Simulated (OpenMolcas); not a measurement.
# Dy³⁺ among point charges: CASSCF levels and susceptibility

Aim: the splitting of the states of Dy³⁺ in the field of 6 point charges, its lowest levels with spin-orbit coupling and its magnetic susceptibility.

The numbers are computed with OpenMolcas 26.06 (state-averaged CASSCF, spin-orbit coupling by RASSI with atomic mean-field integrals), except any that are marked as measured or tabulated.

## Step 1: The system

| Property | Result |
| --- | --- |
| Species | Dy³⁺ (dysprosium, Z = 66, 63 electrons) |
| Basis | ANO-RCC-VTZP [8s7p5d3f2g1h], 104 functions |
| Scalar Hamiltonian | DKH2, point nucleus |
| Inactive shells | 1s 2s 2p 3s 3p 3d 4s 4p 4d 5s 5p |
| Active space | 9 electrons in 7 orbitals (4f) |
| Some configurations of this space | 4f⁹ |
| Orbitals | optimised for the highest spin of each parity, averaged over all roots |

The outer shells:

4f9
```
4f [↑↓][↑↓][↑ ][↑ ][↑ ][↑ ][↑ ]
```

The ion sits among 6 point charges of -1 e arranged as a trigonal antiprism (D3d), 2.56 Å from the ion, with a polar angle of 50.4° against the regular 54.74°.

Each step is its own input file, run in one work folder so that later steps find the files of earlier ones. Labels, J, g values, rates, χT and fits are worked out afterwards by a script from the matrices that RASSI stores. The input lists half of the charges; inversion (Group=XYZ) makes the rest.

## Step 2: One- and two-electron integrals

a.inp reads:

```
&GATEWAY
Coord
1

Dy 0.0 0.0 0.0
Basis=ANO-RCC-VTZP
Group=XYZ
NoMove
AngMom=0.0 0.0 0.0
AMFI
XField
3 Angstrom 0
0.000000 1.971282 1.633294 -1.000000
1.707180 -0.985641 1.633294 -1.000000
1.707180 0.985641 -1.633294 -1.000000
&SEWARD
```

Output:

```text
Basis set label: DY.ANO-RCC...8S7P5D3F2G1H.

      Electronic valence basis set:
      ------------------
      Associated Effective Charge  66.000000 au
      Associated Actual Charge     66.000000 au
      Nuclear Model: Point charge

      Shell  nPrim  nBasis  Cartesian Spherical Contaminant
         s      25       8        X
         p      22       7        X
         d      15       5                 X
         f      11       3                 X
         g       4       2                 X
         h       2       1                 X
                  Relativistic Douglas-Kroll-Hess integrals:
                    - DKH order of Hamiltonian: 2
                    - DKH order of Properties : 0
                  Atomic mean-field integrals
```

## Step 3: Reference wave functions, sextets of odd parity, 21 roots

a.inp reads:

```
&RASSCF
FileOrb=start.orb
Symmetry=2
Spin=6
nActEl=9 0 0
Inactive=15 12
Ras2=0 7
CIRoot=21 21 1
SDav=21
CIMx=300
Iter=120 100
PrWF=0.3
OrbListing=Nothing
MaxOrb=0
>>> COPY $Project.JobIph JOB001
```

start.orb holds the contracted functions of the basis, ordered by shell, or the orbitals of the step before.

Output, cut to the lines that bear on the results:

```text
[...]
      Number of active orbitals                  7
[...]
      Spin quantum number                      2.5
[...]
      Active orbitals                            0   7
[...]
      Number of CSFs                            21
      Number of root(s) required                21
[...]
      Convergence after 10 iterations
[...]
      Natural orbitals and occupation numbers for root  1
      sym 2:   1.506490   1.506490   1.000000   1.000054   1.000054   1.493456   1.493456
      Natural orbitals and occupation numbers for root  2
      sym 2:   1.506490   1.493456   1.000054   1.000054   1.000000   1.506490   1.493456
      Natural orbitals and occupation numbers for root  3
      sym 2:   1.488926   1.000000   1.488926   1.000236   1.510839   1.000236   1.510839
::    RASSCF root number  1 Total energy: -12148.80238273
::    RASSCF root number  2 Total energy: -12148.80238273
::    RASSCF root number  3 Total energy: -12148.80210736
[...]
::    RASSCF root number 18 Total energy: -12148.76665912
::    RASSCF root number 19 Total energy: -12148.64341361
::    RASSCF root number 20 Total energy: -12148.64108470
::    RASSCF root number 21 Total energy: -12148.64108470
```

## Step 4: CASSCF: quartets of odd parity, 162 roots

a.inp reads:

```
&RASSCF
FileOrb=start.orb
Symmetry=2
Spin=4
nActEl=9 0 0
Inactive=15 12
Ras2=0 7
CIRoot=162 162 1
SDav=224
CIMx=300
Iter=120 100
PrWF=0.3
OrbListing=Nothing
MaxOrb=0
CIOnly
>>> COPY $Project.JobIph JOB002
```

Output, cut to the lines that bear on the results:

```text
[...]
      Number of active orbitals                  7
[...]
      Spin quantum number                      1.5
[...]
      Active orbitals                            0   7
[...]
      Number of CSFs                           224
      Number of root(s) required               162
[...]
      Natural orbitals and occupation numbers for root  1
      sym 2:   1.388454   1.426385   1.028824   1.176768   1.176767   1.426384   1.376419
      Natural orbitals and occupation numbers for root  2
      sym 2:   1.396891   1.428024   1.028228   1.176346   1.176345   1.428023   1.366144
      Natural orbitals and occupation numbers for root  3
      sym 2:   1.438055   1.162006   1.278428   1.279873   1.281966   1.157546   1.402126
::    RASSCF root number  1 Total energy: -12148.68815024
::    RASSCF root number  2 Total energy: -12148.68814831
::    RASSCF root number  3 Total energy: -12148.68811346
[...]
::    RASSCF root number 27 Total energy: -12148.68595832
::    RASSCF root number 28 Total energy: -12148.68595832
::    RASSCF root number 29 Total energy: -12148.68587668
::    RASSCF root number 30 Total energy: -12148.68587668
```

CIOnly: the orbitals of an earlier block are kept, and only the CI is solved.

## Step 5: Reference wave functions, doublets of odd parity, 162 roots

a.inp reads:

```
&RASSCF
FileOrb=start.orb
Symmetry=2
Spin=2
nActEl=9 0 0
Inactive=15 12
Ras2=0 7
CIRoot=162 162 1
SDav=490
CIMx=300
Iter=120 100
PrWF=0.3
OrbListing=Nothing
MaxOrb=0
CIOnly
>>> COPY $Project.JobIph JOB003
```

Output, cut to the lines that bear on the results:

```text
[...]
      Number of active orbitals                  7
[...]
      Spin quantum number                      0.5
[...]
      Active orbitals                            0   7
[...]
      Number of CSFs                           490
      Number of root(s) required               162
[...]
      Natural orbitals and occupation numbers for root  1
      sym 2:   1.547739   1.155783   1.258654   1.282084   1.282084   1.155788   1.317868
      Natural orbitals and occupation numbers for root  2
      sym 2:   1.212796   1.138501   1.501628   1.296530   1.296531   1.138510   1.415503
      Natural orbitals and occupation numbers for root  3
      sym 2:   1.236931   1.392073   1.439608   1.402657   1.088482   1.097293   1.342957
::    RASSCF root number  1 Total energy: -12148.63090373
::    RASSCF root number  2 Total energy: -12148.63090193
::    RASSCF root number  3 Total energy: -12148.63089966
[...]
::    RASSCF root number 27 Total energy: -12148.62278216
::    RASSCF root number 28 Total energy: -12148.62265964
::    RASSCF root number 29 Total energy: -12148.62265964
::    RASSCF root number 30 Total energy: -12148.62254993
```

CIOnly: the orbitals of an earlier block are kept, and only the CI is solved.

## Step 6: RASSI: spin-orbit coupling between the states

a.inp reads:

```
&RASSI
NrOfJobIphs=3 21 108 40
1 2 3 4 5 6 7 8 9 10 11 12 13 14 15 16 17 18 19 20 21
1 2 3 4 5 6 7 8 9 10 11 12 13 14 15 16 17 18 19 20 21 22 23 24 25 26 27
28 29 30 31 32 33 34 35 36 37 38 39 40 41 42 43 44 45 46 47 48 49 50 51
52 53 54 55 56 57 58 59 60 61 62 63 64 65 66 67 68 69 70 71 72 73 74 75
76 77 78 79 80 81 82 83 84 85 86 87 88 89 90 91 92 93 94 95 96 97 98 99
100 101 102 103 104 105 106 107 108
1 2 3 4 5 6 7 8 9 10 11 12 13 14 15 16 17 18 19 20 21 22 23 24 25 26 27
28 29 30 31 32 33 34 35 36 37 38 39 40
IphNames
JOB001
JOB002
JOB003
EJob
SpinOrbit
DIPRint=1.0
SOCoupling=1000.0
Subsets=2
Property=9
'ANGMOM' 1 'ANGMOM' 2 'ANGMOM' 3 'MLTPL  1' 1 'MLTPL  1' 2 'MLTPL  1' 3
'AMFI' 1 'AMFI' 2 'AMFI' 3
SOProperty=3
'ANGMOM' 1 'ANGMOM' 2 'ANGMOM' 3
```

Output:

```text
SPIN-FREE ENERGIES:
  (Shifted by EMIN (a.u.) =     -12148.8023827286)

 SF State       Relative EMIN(au)   Rel lowest level(eV)    D:o, cm**(-1)      L_eff

     1             0.0000000000        0.0000000000              0.0000         5.0
     2             0.0000000000        0.0000000000              0.0000         5.0
     3             0.0002753732        0.0074932856             60.4374         5.0
     4             0.0002753732        0.0074932856             60.4374         5.0
     5             0.0007717436        0.0210002142            169.3782         5.0
     6             0.0009032502        0.0245786906            198.2405         5.0
     7             0.0014660481        0.0398932014            321.7604         5.0
     8             0.0014660481        0.0398932014            321.7604         5.0
     9             0.0019438171        0.0528939588            426.6185         5.0
    10             0.0019438178        0.0528939770            426.6187         5.0
    11             0.0021197653        0.0576817529            465.2347         5.0
    12             0.0349503045        0.9510462364           7670.7052         3.0
    13             0.0349518522        0.9510883491           7671.0449         3.0
    14             0.0349518522        0.9510883491           7671.0449         3.0
    15             0.0351488804        0.9564497616           7714.2876         3.0
    16             0.0351488804        0.9564497616           7714.2876         3.0
    17             0.0356466843        0.9699956953           7823.5429         3.0
    18             0.0357236040        0.9720887863           7840.4248         3.0
    22             0.1142324871        3.1084243287          25071.1330         6.0
    23             0.1142344179        3.1084768693          25071.5568         6.0
    24             0.1142692657        3.1094251238          25079.2050         6.0
    25             0.1142692657        3.1094251238          25079.2050         6.0
    26             0.1144643960        3.1147348913          25122.0311         6.0
    27             0.1144643960        3.1147348913          25122.0311         6.0
    28             0.1147437400        3.1223362280          25183.3400         6.0
    29             0.1147867529        3.1235066679          25192.7803         6.0
    30             0.1150205763        3.1298693267          25244.0986         5.9
    31             0.1150205763        3.1298693267          25244.0986         5.9
    32             0.1152084777        3.1349823845          25285.3382         5.9
    33             0.1152084777        3.1349823845          25285.3382         5.9
    34             0.1152963253        3.1373728394          25304.6185         6.0
    35             0.1158106839        3.1513692508          25417.5072         3.1
    36             0.1158461271        3.1523337087          25425.2860         3.3
    37             0.1158461271        3.1523337087          25425.2860         3.3
    38             0.1160485933        3.1578430944          25469.7222         4.0
    39             0.1160934507        3.1590637267          25479.5673         9.0
    40             0.1160980956        3.1591901223          25480.5867         8.7
    41             0.1160980956        3.1591901223          25480.5867         8.7
    42             0.1161237576        3.1598884215          25486.2189         9.0
    43             0.1161237576        3.1598884215          25486.2189         9.0
Eigenvalues of complex Hamiltonian:
   -----------------------------------
  (Shifted by EMIN (a.u.) =     -12148.8023827286)

 SO State       Relative EMIN(au)   Rel lowest level(eV)    D:o, cm**(-1)     J-value

     1            -0.0288782112        0.0000000000              0.0000         2.4
     2            -0.0288782112        0.0000000000              0.0000         2.4
     3            -0.0286956024        0.0049690376             40.0780         4.2
     4            -0.0286956024        0.0049690376             40.0780         4.2
     5            -0.0284036412        0.0129137075            104.1561         5.4
     6            -0.0284036412        0.0129137075            104.1561         5.4
     7            -0.0280503449        0.0225273891            181.6956         6.1
     8            -0.0280503449        0.0225273891            181.6956         6.1
     9            -0.0276904963        0.0323193683            260.6733         6.7
    10            -0.0276904963        0.0323193683            260.6733         6.7
    11            -0.0273585653        0.0413516713            333.5237         7.1
    12            -0.0273585653        0.0413516713            333.5237         7.1
    13            -0.0271190242        0.0478699166            386.0969         7.3
    14            -0.0271190242        0.0478699166            386.0969         7.3
    15            -0.0269898371        0.0513852782            414.4502         7.4
    16            -0.0269898371        0.0513852782            414.4502         7.4
    17            -0.0127666222        0.4384186724           3536.0851         2.1
    18            -0.0127666222        0.4384186724           3536.0851         2.1
    19            -0.0124398790        0.4473098067           3607.7969         3.8
    20            -0.0124398790        0.4473098067           3607.7969         3.8
    21            -0.0121039122        0.4564519297           3681.5331         4.9
    22            -0.0121039122        0.4564519297           3681.5331         4.9
    23            -0.0117907482        0.4649735553           3750.2646         5.6
    24            -0.0117907482        0.4649735553           3750.2646         5.6
    25            -0.0115305785        0.4720531349           3807.3653         6.0
    26            -0.0115305785        0.4720531349           3807.3653         6.0
    27            -0.0113428926        0.4771603281           3848.5576         6.3
    28            -0.0113428926        0.4771603281           3848.5576         6.3
    29            -0.0112438007        0.4798567554           3870.3057         6.5
    30            -0.0112438007        0.4798567554           3870.3057         6.5
    31            -0.0011051284        0.7557440821           6095.4871         1.9
    32            -0.0011051284        0.7557440821           6095.4871         1.9
    33            -0.0006574705        0.7679254758           6193.7367         3.5
    34            -0.0006574705        0.7679254758           6193.7367         3.5
    35            -0.0003153988        0.7772337204           6268.8127         4.4
    36            -0.0003153988        0.7772337204           6268.8127         4.4
    37            -0.0000692704        0.7839312149           6322.8317         5.0
    38            -0.0000692704        0.7839312149           6322.8317         5.0
    39             0.0000917488        0.7883127716           6358.1713         5.3
    40             0.0000917488        0.7883127716           6358.1713         5.3
    41             0.0001718489        0.7904924046           6375.7512         5.5
Weights of the five most important spin-orbit-free states for each spin-orbit state.

 SO State  Total energy (au)           Spin-free states, spin, and weights
 -------------------------------------------------------------------------------------------------------
    1        -0.028878       2 2.5  0.4699    1 2.5  0.4699   23 1.5  0.0229   22 1.5  0.0228    6 2.5  0.0023
    2        -0.028878       2 2.5  0.4699    1 2.5  0.4699   23 1.5  0.0229   22 1.5  0.0228    6 2.5  0.0023
    3        -0.028696       4 2.5  0.3054    3 2.5  0.3054    2 2.5  0.1633    1 2.5  0.1633   24 1.5  0.0185
    4        -0.028696       4 2.5  0.3054    3 2.5  0.3054    2 2.5  0.1633    1 2.5  0.1633   24 1.5  0.0185
    5        -0.028404       3 2.5  0.2297    4 2.5  0.2297    6 2.5  0.1901    5 2.5  0.1899    1 2.5  0.0507
    6        -0.028404       3 2.5  0.2297    4 2.5  0.2297    6 2.5  0.1901    5 2.5  0.1899    1 2.5  0.0507
    7        -0.028050       5 2.5  0.2352    6 2.5  0.2204    7 2.5  0.1159    8 2.5  0.1159    3 2.5  0.1142
    8        -0.028050       5 2.5  0.2352    6 2.5  0.2204    7 2.5  0.1159    8 2.5  0.1159    3 2.5  0.1142
    9        -0.027690       8 2.5  0.1955    7 2.5  0.1955    5 2.5  0.1902    6 2.5  0.1324    9 2.5  0.0704
   10        -0.027690       8 2.5  0.1955    7 2.5  0.1955    5 2.5  0.1902    6 2.5  0.1324    9 2.5  0.0704
   11        -0.027359       7 2.5  0.1880    8 2.5  0.1880    9 2.5  0.1550   10 2.5  0.1550    6 2.5  0.1068
   12        -0.027359       7 2.5  0.1880    8 2.5  0.1880    9 2.5  0.1550   10 2.5  0.1550    6 2.5  0.1068
```

These steps took 73 s in all on 1 thread, shared host.

Spin-free states, with their symmetry labels:

| state | degeneracy | E (cm-1) | free-ion L (%) |
| --- | --- | --- | --- |
| 6E | 2 | 0 | H (100) |
| 6E | 2 | 60 | H (100) |
| 6A2 | 1 | 169 | H (100) |
| 6A1 | 1 | 198 | H (100) |
| 6E | 2 | 322 | H (100) |
| 6E | 2 | 427 | H (100) |
| 6A2 | 1 | 465 | H (100) |
| sextet | 3 | 7671 | F (100) |
| 6E | 2 | 7714 | F (100) |
| 6A1 | 1 | 7824 | F (100) |
| 6A2 | 1 | 7840 | F (100) |
| quartet | 2 | 25071 | I (99) |
| 4E | 2 | 25079 | I (100) |
| 4E | 2 | 25122 | I (100) |
| 4A1 | 1 | 25183 | I (100) |
| 4A2 | 1 | 25193 | I (98) |
| 4E | 2 | 25244 | I (96) |
| 4E | 2 | 25285 | I (93) |
| 4A1 | 1 | 25305 | I (97) |
| 4A2 | 1 | 25418 | F (97) |
| 4E | 2 | 25425 | F (93) |
| 4A1 | 1 | 25470 | F (86) |
| 4A2 | 1 | 25480 | M (99) |
| 4E | 2 | 25481 | M (92) |

With spin-orbit coupling:

```tsv
E (cm-1)	Degeneracy	Label	2S+1	J	abs mJ (%)	g
0.0	2	E3/2	6	7.50	15/2 (99)	0.00 0.00 19.82
40.1	2	E1/2	6	7.50	13/2 (98)	0.02 0.02 17.06
104.2	2	E1/2	6	7.50	11/2 (97)	0.01 0.01 14.29
181.7	2	E3/2	6	7.50	9/2 (95)	0.00 0.00 11.60
260.7	2	E1/2	6	7.50	7/2 (91)	2.18 2.18 8.79
333.5	2	E1/2	6	7.50	5/2 (91)	2.10 2.10 6.18
386.1	2	E3/2	6	7.50	3/2 (96)	0.00 0.00 4.27
414.5	2	E1/2	6	7.50	1/2 (90)	1.26 10.52 10.52
3536	2	E1/2	6	6.50	13/2 (100)	0.00 0.00 16.61
3608	2	E1/2	6	6.50	11/2 (99)	0.00 0.00 14.01
3682	2	E3/2	6	6.50	9/2 (99)	0.00 0.00 11.38
3750	2	E1/2	6	6.50	7/2 (99)	0.20 0.20 8.79
3807	2	E1/2	6	6.50	5/2 (98)	0.17 0.17 6.23
3849	2	E3/2	6	6.50	3/2 (99)	0.00 0.00 3.81
3870	2	E1/2	6	6.50	1/2 (98)	1.23 8.88 8.88
6095	2	E1/2	6	5.50	11/2 (100)	0.00 0.00 13.28
6194	2	E3/2	6	5.50	9/2 (100)	0.00 0.00 10.81
6269	2	E1/2	6	5.50	7/2 (100)	0.09 0.09 8.31
6323	2	E1/2	6	5.50	5/2 (100)	0.09 0.09 5.86
6358	2	E3/2	6	5.50	3/2 (100)	0.00 0.00 3.51
6376	2	E1/2	6	5.50	1/2 (99)	1.15 7.13 7.13
8079	2	E3/2	6	4.50	9/2 (100)	0.00 0.00 9.79
8187	2	E1/2	6	4.50	7/2 (99)	0.06 0.06 7.49
8253	2	E1/2	6	4.50	5/2 (98)	0.08 0.08 5.16
```

The table of states holds 24 of 107 computed; the rest, higher up, is left out. Principal g values are given for doublets only; a zero marks a field direction without first-order Zeeman splitting.

Powder χT (cm³ K/mol): 12.40 at 2 K, 12.58 at 5 K, 12.87 at 10 K, 13.26 at 20 K, 13.63 at 50 K, 13.82 at 100 K, 13.91 at 150 K, 13.96 at 200 K, 13.99 at 250 K, 14.02 at 300 K.

## Step 7: What came out

| quantity | value |
| --- | --- |
| method | CASSCF |
| spin-free ground state | 6E, 2-fold in its orbital part |
| first state of the same spin within the active space | 6E at 60.4 cm⁻¹ |
| lowest level | 2-fold E3/2, g = 0.00, 0.00, 19.82 |
| next level | 40.1 cm⁻¹ |
| χT at 300 K | 14.02 cm³ K/mol |
| effective moment at 300 K | 10.59 μB |

The spin-free ground state (6E) comes to 100 % from free-ion H terms and keeps the highest spin of the shell. The quartets, doublets rest on orbitals optimised for another spin in at least one step, which raises them against the optimised states. Not all states of the active space went into the spin-orbit step. High states of lower spin are left out of the spin-orbit mixing, and CASSCF puts spin-flip levels too high. Point charges carry no covalency, so the field is a model and not that of real ligands.
